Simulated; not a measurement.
# FeO (Fm-3m): from the listed cell to zero pressure, part 2 of 3

Aim: the volume at which the pressure of FeO (Fm-3m) vanishes.

DFT PBE+U (U_eff = 4 eV on Fe 3d), scalar-relativistic, plane waves, PAW. Earlier steps stand in the parts before.

## (3) The same volume, run 2

The COD entry's cell or inner coordinates are ideal or old and differ from later refinements, so a difference from it is no clean test against experiment.

input.yaml

```yaml
crystal:
  lattice:
    - [0.0, 2.1554, 2.1554]
    - [2.1554, 0.0, 2.1554]
    - [2.1554, 2.1554, 0.0]
  atoms:
    - { symbol: Fe, position: [0.0, 0.0, 0.0], spin: 4.0 }
    - { symbol: O, position: [0.5, 0.5, 0.5] }
basis:
  ecutwfc: 420
  ecutrho_ratio: 4
kpoints:
  mp_grid: { grid: [10, 10, 10] }
hamiltonian:
  xc: pbe
  hubbard: { sites: [{ species: Fe, l: d, u_eff: 4.0 }] }
scf:
  occupations: { method: gaussian, width: 0.05 }
  lower_state_search: "off"
output:
  forces: true
  stress: true
  eigenvalues: true
  populations: true
  hubbard: { sites: [{ species: Fe, l: d }] }
magnetization:
  spin_polarized: true
checkpoint:
  read: start.run
  write: ck
  compress: false
  write_wavefunctions: false
  write_every: 100000
```

start.run holds the state that an earlier run reached from these same starting moments.

Command:

```sh
$ dft run input.yaml --threads 4 --pin off --max-ram 10240MiB --backend cpu --events-out ev --progress --plain --runs-dir out
```

Standard output:

```text
checkpoint.read: the saved state is not known to keep all of this run's symmetry; the run is made under 12 of its 48 symmetry operations, on 116 k-points of its mesh in the place of 47
Warning: RAYON_NUM_THREADS=4 ignored (pool sized by the plan → 4); use --threads N
Fe: projections on atomic orbitals take those of the free atom [Ne] 3s2 3p6 3d6 4s2, of charge +0.00 (hamiltonian.pseudopotentials.projection_atoms); the dataset's partial waves leave at most 1.1e-6 of an orbital's norm unspanned inside its sphere
O: projections on atomic orbitals take those of the free atom [He] 2s2 2p4, of charge +0.00 (hamiltonian.pseudopotentials.projection_atoms); the dataset's partial waves leave at most 1.9e-8 of an orbital's norm unspanned inside its sphere
Engine: dft, aarch64-unknown-linux-gnu
Pseudopotentials: kind: paw
Pseudopotential: Fe, paw, valence charge 16, recommended cutoff 420 eV (normal), Fe.paw
Pseudopotential: O, paw, valence charge 6, recommended cutoff 420 eV (normal), O.paw
Functional definition: PBE
  parameter kappa = 0.804
  parameter beta = 0.06672455060314922
  exchange = pbe_x(kappa = kappa, mu = beta*pi^2/3)
  correlation = pbe_c(beta = beta)
Crystal: 2 atoms, lattice volume = 20.027 Å³
Basis set: ecut = 420 eV, 387 PW (Γ), exchange–correlation on 48×48×48 points (8 copies of the dense FFT grid, shifted against one another)
Bands: 17, of which v1, the nominal top of the filled ones, is band 11 counted from 1 (10 counted from 0)
Symmetry: 12 space group operations
k-points: 116 of 1000
Non-local potential: Fe, projectors of the file, l = 0: 3, l = 1: 2, l = 2: 3, l = 3: 1
Non-local potential: O, projectors of the file, l = 0: 2, l = 1: 2, l = 2: 1
PAW form: soft (Blöchl's): semilocal exchange-correlation on the pseudo side does not see the compensation charge
PAW one-centre angular grid: Fe, 590 points (default); XC on 64 Gauss nodes
PAW one-centre angular grid: O, 110 points (default); XC on 64 Gauss nodes
Initial density: read from a saved state, or passed on in memory by an earlier SCF of this step, an earlier step, the calling program or the single point that the run made first
Stability of the state it starts from, as read at its close in the collinear treatment: not read negative (lowest Ritz value 0.71 of the free energy's curvature over one without interaction, by its minimisation under the symmetry group of the SCF that read it); nothing settles its magnetic order
Starting moments: Σ|m| = 4 μB on 1 of 2 sites; this step starts from the density that it was given
Initial wavefunctions: pseudopotential atomic-orbital guess
Functional: x = pbe(κ = 0.804, μ = 0.2195149727645171), c = pbe(β = 0.06672455060314922)
iter 1 solved again at ethr=4.31e-9 eV; its pass at ethr=3.10e-3 eV (dr2=9.49e-7 eV) is discarded
SCF iter   1: F=—  HF=-5045.956291 eV  |F-HF|=—  |Δ(HF+E_count)|=         —  Δρ=6.30e-5 (↑6.30e-5 ↓1.24e-5)  dr2=9.08e-7  dr2_m=1.47e-7  M=4.000 μB ∫|m|=4.005 μB  β_m=0.30  ethr=4.31e-9  ⟨swp⟩=3.0  Hψ=28564  notcnv=0
preconditioner: auto → none  [insulator: Δε(μ)=0.971 eV  Ē_g=14.766 eV  σ=0.050 eV  W_gap=1.00  n_scr=8 (ndim 8)  ℏωp=31.0 eV  f_vac=0.000  D(μ)=0.00/eV (n_scr^D=0)  ε∞_Penn≈5.4]
SCF iter   2: F=—  HF=-5045.956291 eV  |F-HF|=—  |Δ(HF+E_count)|=   1.29e-7  Δρ=2.81e-5 (↑2.81e-5 ↓2.81e-5)  dr2=8.54e-8  dr2_m=1.10e-7  M=4.000 μB ∫|m|=4.005 μB  β_m=0.34  ethr=4.55e-10  ⟨swp⟩=3.6  Hψ=15744  notcnv=0
iter 3 did not close the SCF: its close was put off for a magnetic moment that had not settled (scf_convergence_deferred on its scf_iter line)
SCF iter   3: F=-5045.956291 eV  HF=-5045.956291 eV  |F-HF|=6.07e-8  |Δ(HF+E_count)|=   5.79e-8  Δρ=1.99e-5 (↑1.99e-5 ↓1.93e-5)  dr2=1.76e-8  dr2_m=6.12e-8  M=4.000 μB ∫|m|=4.005 μB  β_m=0.59  ethr=3.88e-10  ⟨swp⟩=3.7  Hψ=12277  notcnv=0
SCF iter   4: F=-5045.956291 eV  HF=-5045.956291 eV  |F-HF|=1.15e-8  |Δ(HF+E_count)|=   7.91e-8  Δρ=9.10e-6 (↑9.10e-6 ↓8.82e-6)  dr2=1.64e-8  dr2_m=9.00e-9  M=4.000 μB ∫|m|=4.005 μB  ethr=8.02e-11  ⟨swp⟩=2.0  Hψ=11576  notcnv=0
SCF 1 converged in 4 iterations: F = -5045.956291 eV  dr2 = 1.64e-8
SCF converged after 4 iterations
Magnetization: 4.0000 μB (13.0000 up, 9.0000 down)
Absolute magnetization: 4.0053 μB (∫|ρ↑−ρ↓|, with the PAW one-centre terms)
Spin contamination: 0.0053 ħ² per cell (⟨S²⟩ above its minimum at these occupations)
Per-site moments (μB) at R_I (Å): [(3.4827978987567594, 0.8891025000000001), (0.20860104962239392, 0.8891025000000001)]
Free energy (F): -5045.956291 eV
Harris-Foulkes:  -5045.956291 eV  (|F-HF|=1.15e-8)
Internal energy: -5045.956291 eV  (E = F + TS)
E sigma→0 (E₀):  -5045.956291 eV
Fermi energy:    14.188827 eV
--- Per-component energies (eV) ---
  E_band       = -275.935031
  E_kinetic    = 515.422741
  E_local      = -2601.335848  (includes V_loc(G=0)·N_el)
  E_nonlocal   = 281.374884
  E_hartree    = 1061.985304
  E_xc         = -188.124150
  E_vxc        = -241.214363  (∫ρ·V_xc dr)
  E_hubbard    = 0.657765  (on-site DFT+U / exact-exchange correction)
  E_vhub       = -11.220947  (the Hubbard potential's part of the band-sum identity)
  E_paw        = -1530.483806  (= ΣΔE_a)
  E_vpaw       = -342.943139  (= ΣTr[D̂ρ^β])
  E_aug_tail   = 0.003430  (compensation charges beyond the density's cutoff)
  E_ewald      = -2585.456612
  E_smearing   = -0.000000  (= −TS)
  E_closure    = 0.000000  (closes the sum)
  Σ components = -5045.956291   (vs F -5045.956291, Δ=0.00e0)
--- Forces (eV/Å), atoms counted from 1 ---
  atom   1  Fe     0.00000000     0.00000000    -0.00000000
  atom   2  O      0.00000000     0.00000000    -0.00000000
  max |Σ_I F_I| component: 1.42e-29 eV/Å
--- Stress (GPa, compression-positive) ---
       11.788781      -2.413499      -2.413499
       -2.413499      11.788781      -2.413499
       -2.413499      -2.413499      11.788781
  P = ⅓ Tr σ = 11.7888 GPa (117.888 kbar)
--- Band table (eV; the first three rows and the last of 232) ---
  k-point 0 ↑: bands = ["-75.3355", "-41.9001", "-41.9001", "-40.2746", "-5.8682", "8.1081", "8.1081", "8.9825", "8.9825", "9.7331", "11.0983", "11.1180", "11.1180", "14.6727", "29.6977", "31.3766", "31.3766"]
  k-point 1 ↑: bands = ["-75.3350", "-41.9046", "-41.9008", "-40.2758", "-5.7656", "7.9264", "8.1767", "8.6310", "8.6929", "9.7273", "10.6444", "11.5058", "11.5157", "15.3987", "28.2060", "31.0017", "31.4704"]
  k-point 2 ↑: bands = ["-75.3336", "-41.9164", "-41.9025", "-40.2789", "-5.4846", "7.3199", "7.9964", "8.0266", "8.3620", "9.7645", "10.2614", "12.2654", "12.2749", "16.7464", "26.0359", "29.7409", "30.2658"]
  k-point 115 ↓: bands = ["-71.0584", "-37.4149", "-37.4149", "-36.8016", "-4.2515", "6.3046", "9.9396", "9.9396", "13.5255", "17.0160", "17.0160", "18.7763", "18.7763", "19.3457", "24.2624", "28.2175", "28.2175"]
Occupation matrices written to <dir>
--- Löwdin populations: 2 sites ---
  site symbol       q [e]    m [muB]
     0     Fe     14.7943     3.7062
     1      O      7.0816     0.2850
  spilling = 0.005638 (of n_electrons = 22.000000)
--- Occupation matrices: 1 shell (run DFT+U table (all-electron-ortho-atomic); ε = 1.78e-3) ---
  Fe0 d_3D: site group Oh (m-3m)
  Fe0 d_3D up     Tr n = 4.9877  λ = 0.996 0.996 0.998 0.999 0.999  [2× z2 0.50 (Eg 1.00) Eg(1.00) | 3× xz 0.33 (T2g 1.00) T2g(1.00)]
  Fe0 d_3D dn     Tr n = 1.2805  λ = 0.046 0.046 0.110 0.110 0.967  [2× xz 0.33 (T2g 0.99) T2g(0.99) | 2× z2 0.49 (Eg 0.99) Eg(0.99) | xz 0.33 (T2g 1.00) T2g(1.00)]
  Tr n, λ and their labels are of the run-group-symmetrised matrices; stabiliser: 12 of 96 elements of G0×{1,Θ} (closed), max defect 2.7e-15 at τ = 3.8e-4
```

Run time: 2.3 s. Hardware: 4 threads of Arm Neoverse V1, shared host; peak memory 0.36 GiB.

Read off: volume 10.013 Å³/atom, pressure 11.79 GPa, gap on the mesh 0.97 eV, moments in the atoms' spheres Fe 3.48; O 0.21 μB.

## (4) Volume adjusted, run 3

input.yaml

```yaml
crystal:
  lattice:
    - [0.0, 2.2104477792, 2.2104477792]
    - [2.2104477792, 0.0, 2.2104477792]
    - [2.2104477792, 2.2104477792, 0.0]
  atoms:
    - { symbol: Fe, position: [0.0, 0.0, 0.0], spin: 3.83 }
    - { symbol: O, position: [0.5, 0.5, 0.5] }
basis:
  ecutwfc: 420
  ecutrho_ratio: 4
kpoints:
  mp_grid: { grid: [10, 10, 10] }
hamiltonian:
  xc: pbe
  hubbard:
    sites:
      - { species: Fe, l: d, u_eff: 4.0, starting_ns: start.occupation_matrices }
    ns_hold: { iters: 6 }
scf:
  occupations: { method: gaussian, width: 0.05 }
  lower_state_search: "off"
output:
  forces: true
  stress: true
  eigenvalues: true
  populations: true
  hubbard: { sites: [{ species: Fe, l: d }] }
magnetization:
  spin_polarized: true
```

The open shells start from the occupation matrices of the run at the neighbouring geometry (file start.occupation_matrices).

Command:

```sh
$ dft run input.yaml --threads 4 --pin off --max-ram 10240MiB --backend cpu --events-out ev --progress --plain --runs-dir out
```

Standard output:

```text
Warning: crystal.symmetry: narrowed to the stabiliser of the occupation matrices — unitary ops 48 → 12; lowered by the specified shell (site 0, l: d); largest admitted image defect 1.2e-15, smallest excluded 6.1e-1 — at a splitting's scale: the group the occupation matrices' own texture admits
Warning: RAYON_NUM_THREADS=4 ignored (pool sized by the plan → 4); use --threads N
Fe: projections on atomic orbitals take those of the free atom [Ne] 3s2 3p6 3d6 4s2, of charge +0.00 (hamiltonian.pseudopotentials.projection_atoms); the dataset's partial waves leave at most 1.1e-6 of an orbital's norm unspanned inside its sphere
O: projections on atomic orbitals take those of the free atom [He] 2s2 2p4, of charge +0.00 (hamiltonian.pseudopotentials.projection_atoms); the dataset's partial waves leave at most 1.9e-8 of an orbital's norm unspanned inside its sphere
hamiltonian.hubbard.sites[].starting_ns: atoms 0 take their starting occupation matrices from start.occupation_matrices, whose run converged (SHA-256 )
[... 9 set-up lines as earlier in the session ...]
Crystal: 2 atoms, lattice volume = 21.601 Å³
Basis set: ecut = 420 eV, 411 PW (Γ), exchange–correlation on 48×48×48 points (8 copies of the dense FFT grid, shifted against one another)
Bands: 17, of which v1, the nominal top of the filled ones, is band 11 counted from 1 (10 counted from 0)
[... 1 set-up line as earlier in the session ...]
k-points: 116 of 1000
[... 6 set-up lines as earlier in the session ...]
Starting moments: Σ|m| = 3.83 μB on 1 of 2 sites
[... 2 set-up lines as earlier in the session ...]
SCF iter   1: F=—  HF=-5046.478507 eV  |F-HF|=—  |Δ(HF+E_count)|=         —  Δρ=1.25e-1 (↑7.82e-2 ↓1.25e-1)  dr2=4.76e0  dr2_m=5.26e-1  M=4.000 μB ∫|m|=4.001 μB  β_m=1.00  ethr=3.10e-3  ⟨swp⟩=4.4  Hψ=16391  notcnv=0
preconditioner: auto → none  [insulator: Δε(μ)=0.247 eV  Ē_g=13.955 eV  σ=0.050 eV  W_gap=1.00  n_scr=8 (ndim 8)  ℏωp=29.9 eV  f_vac=0.000  D(μ)=0.00/eV (n_scr^D=0)  ε∞_Penn≈5.6]
SCF iter   2: F=—  HF=-5045.830665 eV  |F-HF|=—  |Δ(HF+E_count)|=   6.48e-1  Δρ=5.21e-2 (↑3.82e-2 ↓5.21e-2)  dr2=7.31e-1  dr2_m=8.77e-2  M=4.000 μB ∫|m|=4.008 μB  β_m=1.00  ethr=3.10e-3  ⟨swp⟩=3.0  Hψ=10166  notcnv=0  defer=328
SCF iter   3: F=—  HF=-5045.821676 eV  |F-HF|=—  |Δ(HF+E_count)|=   8.99e-3  Δρ=2.58e-2 (↑2.58e-2 ↓2.31e-2)  dr2=1.35e-1  dr2_m=8.16e-4  M=4.000 μB ∫|m|=4.008 μB  β_m=1.00  ethr=3.10e-3  ⟨swp⟩=2.0  Hψ=6844  notcnv=0  defer=356
SCF iter   4: F=—  HF=-5045.904801 eV  |F-HF|=—  |Δ(HF+E_count)|=   8.31e-2  Δρ=1.12e-2 (↑1.12e-2 ↓9.61e-3)  dr2=2.47e-2  dr2_m=2.93e-4  M=4.000 μB ∫|m|=4.007 μB  β_m=1.00  ethr=6.16e-4  ⟨swp⟩=2.2  Hψ=6244  notcnv=0  defer=355
SCF iter   5: F=—  HF=-5045.956729 eV  |F-HF|=—  |Δ(HF+E_count)|=   5.19e-2  Δρ=2.91e-3 (↑2.10e-3 ↓2.91e-3)  dr2=4.16e-3  dr2_m=8.80e-5  M=4.000 μB ∫|m|=4.007 μB  β_m=1.00  ethr=1.12e-4  ⟨swp⟩=2.5  Hψ=7217  notcnv=0  defer=355
SCF iter   6: F=—  HF=-5045.978531 eV  |F-HF|=—  |Δ(HF+E_count)|=   2.18e-2  Δρ=8.63e-4 (↑8.63e-4 ↓6.01e-4)  dr2=2.09e-4  dr2_m=1.10e-5  M=4.000 μB ∫|m|=4.006 μB  β_m=0.30  ethr=1.89e-5  ⟨swp⟩=2.3  Hψ=6700  notcnv=0  defer=322
SCF iter   7: F=—  HF=-5045.990163 eV  |F-HF|=—  |Δ(HF+E_count)|=   1.16e-2  Δρ=5.61e-4 (↑2.92e-4 ↓5.61e-4)  dr2=9.53e-5  dr2_m=1.61e-5  M=4.000 μB ∫|m|=4.006 μB  β_m=0.30  ethr=9.49e-7  ⟨swp⟩=2.0  Hψ=6270  notcnv=0  defer=322
Mixer restart at iter 7: flushing history
spin-set hold released at iteration 7 (site moments contracting): the magnetisation degrees of freedom join the quasi-Newton model from the next iteration; the mixer history was flushed
SCF iter   8: F=—  HF=-5045.995926 eV  |F-HF|=—  |Δ(HF+E_count)|=         —  Δρ=3.26e-4 (↑3.26e-4 ↓2.19e-4)  dr2=6.55e-6  dr2_m=1.22e-5  M=4.000 μB ∫|m|=4.006 μB  β_m=0.30  ethr=4.33e-7  ⟨swp⟩=2.0  Hψ=6182  notcnv=0  defer=322
SCF iter   9: F=—  HF=-5045.998840 eV  |F-HF|=—  |Δ(HF+E_count)|=   2.91e-3  Δρ=2.53e-4 (↑2.30e-4 ↓2.53e-4)  dr2=1.52e-6  dr2_m=1.07e-5  M=4.000 μB ∫|m|=4.006 μB  β_m=0.65  ethr=2.98e-8  ⟨swp⟩=2.2  Hψ=6280  notcnv=0  defer=322
SCF iter  10: F=—  HF=-5046.001822 eV  |F-HF|=—  |Δ(HF+E_count)|=   2.98e-3  Δρ=3.28e-4 (↑3.28e-4 ↓3.08e-4)  dr2=6.49e-5  dr2_m=2.41e-6  M=4.000 μB ∫|m|=4.006 μB  β_m=0.52  ethr=6.92e-9  ⟨swp⟩=3.1  Hψ=9129  notcnv=0  defer=322
SCF iter  11: F=—  HF=-5046.001807 eV  |F-HF|=—  |Δ(HF+E_count)|=   1.56e-5  Δρ=1.22e-4 (↑8.20e-5 ↓1.22e-4)  dr2=2.06e-6  dr2_m=1.31e-6  M=4.000 μB ∫|m|=4.006 μB  β_m=0.62  ethr=6.92e-9  ⟨swp⟩=2.6  Hψ=6565  notcnv=0  defer=322
SCF iter  12: F=—  HF=-5046.001808 eV  |F-HF|=—  |Δ(HF+E_count)|=   9.68e-7  Δρ=4.57e-5 (↑2.60e-5 ↓4.57e-5)  dr2=8.43e-8  dr2_m=2.32e-7  M=4.000 μB ∫|m|=4.006 μB  β_m=0.81  ethr=4.55e-10  ⟨swp⟩=5.6  Hψ=18246  notcnv=0
SCF iter  13: F=—  HF=-5046.001808 eV  |F-HF|=—  |Δ(HF+E_count)|=   4.13e-7  Δρ=3.12e-5 (↑3.12e-5 ↓1.45e-5)  dr2=2.51e-7  dr2_m=1.91e-8  M=4.000 μB ∫|m|=4.006 μB  β_m=0.61  ethr=3.83e-10  ⟨swp⟩=5.0  Hψ=17262  notcnv=0
SCF iter  14: F=-5046.001808 eV  HF=-5046.001808 eV  |F-HF|=1.00e-9  |Δ(HF+E_count)|=   8.99e-8  Δρ=3.73e-6 (↑3.73e-6 ↓2.57e-6)  dr2=5.01e-10  dr2_m=1.82e-9  M=4.000 μB ∫|m|=4.006 μB  ethr=3.83e-10  ⟨swp⟩=2.5  Hψ=13775  notcnv=0
SCF 1 converged in 14 iterations: F = -5046.001808 eV  dr2 = 5.01e-10
SCF converged after 14 iterations
Magnetization: 4.0000 μB (13.0000 up, 9.0000 down)
Absolute magnetization: 4.0053 μB (∫|ρ↑−ρ↓|, with the PAW one-centre terms)
Spin contamination: 0.0055 ħ² per cell (⟨S²⟩ above its minimum at these occupations)
Per-site moments (μB) at R_I (Å): [(3.5215869557923947, 0.91180970892), (0.1868907532648814, 0.91180970892)]
Free energy (F): -5046.001808 eV
Harris-Foulkes:  -5046.001808 eV  (|F-HF|=1.00e-9)
Internal energy: -5046.001808 eV  (E = F + TS)
E sigma→0 (E₀):  -5046.001808 eV
Fermi energy:    12.512081 eV
--- Per-component energies (eV) ---
  E_band       = -304.200495
  E_kinetic    = 512.501121
  E_local      = -2699.540623  (includes V_loc(G=0)·N_el)
  E_nonlocal   = 281.101542
  E_hartree    = 1097.891465
  E_xc         = -187.247612
  E_vxc        = -239.996114  (∫ρ·V_xc dr)
  E_hubbard    = 0.591932  (on-site DFT+U / exact-exchange correction)
  E_vhub       = -11.312424  (the Hubbard potential's part of the band-sum identity)
  E_paw        = -1530.233473  (= ΣΔE_a)
  E_vpaw       = -342.741960  (= ΣTr[D̂ρ^β])
  E_aug_tail   = 0.003658  (compensation charges beyond the density's cutoff)
  E_ewald      = -2521.069819
  E_smearing   = -0.000000  (= −TS)
  E_closure    = -0.000000  (closes the sum)
  Σ components = -5046.001808   (vs F -5046.001808, Δ=0.00e0)
--- Specified on-site occupations, and those of the state reported ---
  electrons in the specified blocks: 6.2682 specified, 6.2481 found
  site 0 (l=d) ↓: largest change of an orbital's occupation 0.0083; electrons 1.2805 specified, 1.2590 found; spectral distance 0.0164
  site 0 (l=d) ↑: largest change of an orbital's occupation 0.0005; electrons 4.9877 specified, 4.9891 found; spectral distance 0.0007
--- Forces (eV/Å), atoms counted from 1 ---
  atom   1  Fe    -0.00000000     0.00000000    -0.00000000
  atom   2  O      0.00000000    -0.00000000    -0.00000000
  max |Σ_I F_I| component: 2.08e-29 eV/Å
--- Stress (GPa, compression-positive) ---
       -1.639403      -2.133595      -2.133595
       -2.133595      -1.639403      -2.133595
       -2.133595      -2.133595      -1.639403
  P = ⅓ Tr σ = -1.6394 GPa (-16.394 kbar)
--- Band table (eV; the first three rows and the last of 232) ---
  k-point 0 ↑: bands = ["-76.7984", "-43.3712", "-43.3712", "-41.7174", "-6.6502", "6.7359", "6.7359", "7.5762", "7.5762", "8.4036", "9.9734", "9.9946", "9.9946", "12.8769", "28.0503", "29.3679", "29.3679"]
  k-point 1 ↑: bands = ["-76.7981", "-43.3744", "-43.3717", "-41.7183", "-6.5614", "6.5995", "6.7949", "7.3125", "7.3687", "8.4027", "9.4569", "10.2838", "10.2966", "13.6228", "26.4223", "28.9273", "29.3976"]
  k-point 2 ↑: bands = ["-76.7972", "-43.3827", "-43.3730", "-41.7205", "-6.3194", "6.1352", "6.7947", "6.8418", "6.9532", "8.4279", "8.9422", "10.9079", "10.9191", "14.9552", "24.2006", "27.6307", "28.1521"]
  k-point 115 ↓: bands = ["-72.5144", "-38.8704", "-38.8704", "-38.2248", "-5.2624", "5.4945", "8.9582", "8.9582", "11.9934", "15.5498", "15.5498", "17.1520", "17.1520", "17.7404", "22.1272", "26.2636", "26.2636"]
Occupation matrices written to <dir>
--- Löwdin populations: 2 sites ---
  site symbol       q [e]    m [muB]
     0     Fe     14.7805     3.7380
     1      O      7.0905     0.2522
  spilling = 0.005860 (of n_electrons = 22.000000)
--- Occupation matrices: 1 shell (run DFT+U table (all-electron-ortho-atomic); ε = 4.22e-4) ---
  Fe0 d_3D: site group Oh (m-3m)
  Fe0 d_3D up     Tr n = 4.9891  λ = 0.996 0.996 0.998 1.000 1.000  [2× z2 0.50 (Eg 1.00) Eg(1.00) | xz 0.33 (T2g 1.00) T2g(1.00) | 2× xz 0.33 (T2g 1.00) T2g(1.00)]
  Fe0 d_3D dn     Tr n = 1.2590  λ = 0.040 0.040 0.102 0.102 0.975  [2× xz 0.33 (T2g 0.99) T2g(0.99) | 2× z2 0.49 (Eg 0.99) Eg(0.99) | xz 0.33 (T2g 1.00) T2g(1.00)]
  specified occupation → Fe0 d_3D up: matrix, ‖Δ‖_F = 0.0007, Tr Δ = -0.0014, displaced = 0.0007, d_λ = 0.0007; orbital distance = 0.0000
  specified occupation → Fe0 d_3D dn: matrix, ‖Δ‖_F = 0.0164, Tr Δ = +0.0215, displaced = 0.0182, d_λ = 0.0164; orbital distance = 0.0000
  Tr n, λ and their labels are of the run-group-symmetrised matrices; stabiliser: 12 of 96 elements of G0×{1,Θ} (closed), max defect 2.7e-15 at τ = 9.0e-5
```

Wall time 3.4 s (4 threads of Arm Neoverse V1, shared host); peak memory 0.37 GiB.

Result: volume 10.800 Å³/atom, pressure -1.64 GPa, mesh gap 0.73 eV, moments in the atoms' spheres Fe 3.52; O 0.19 μB.

[end of part 2 of 3]
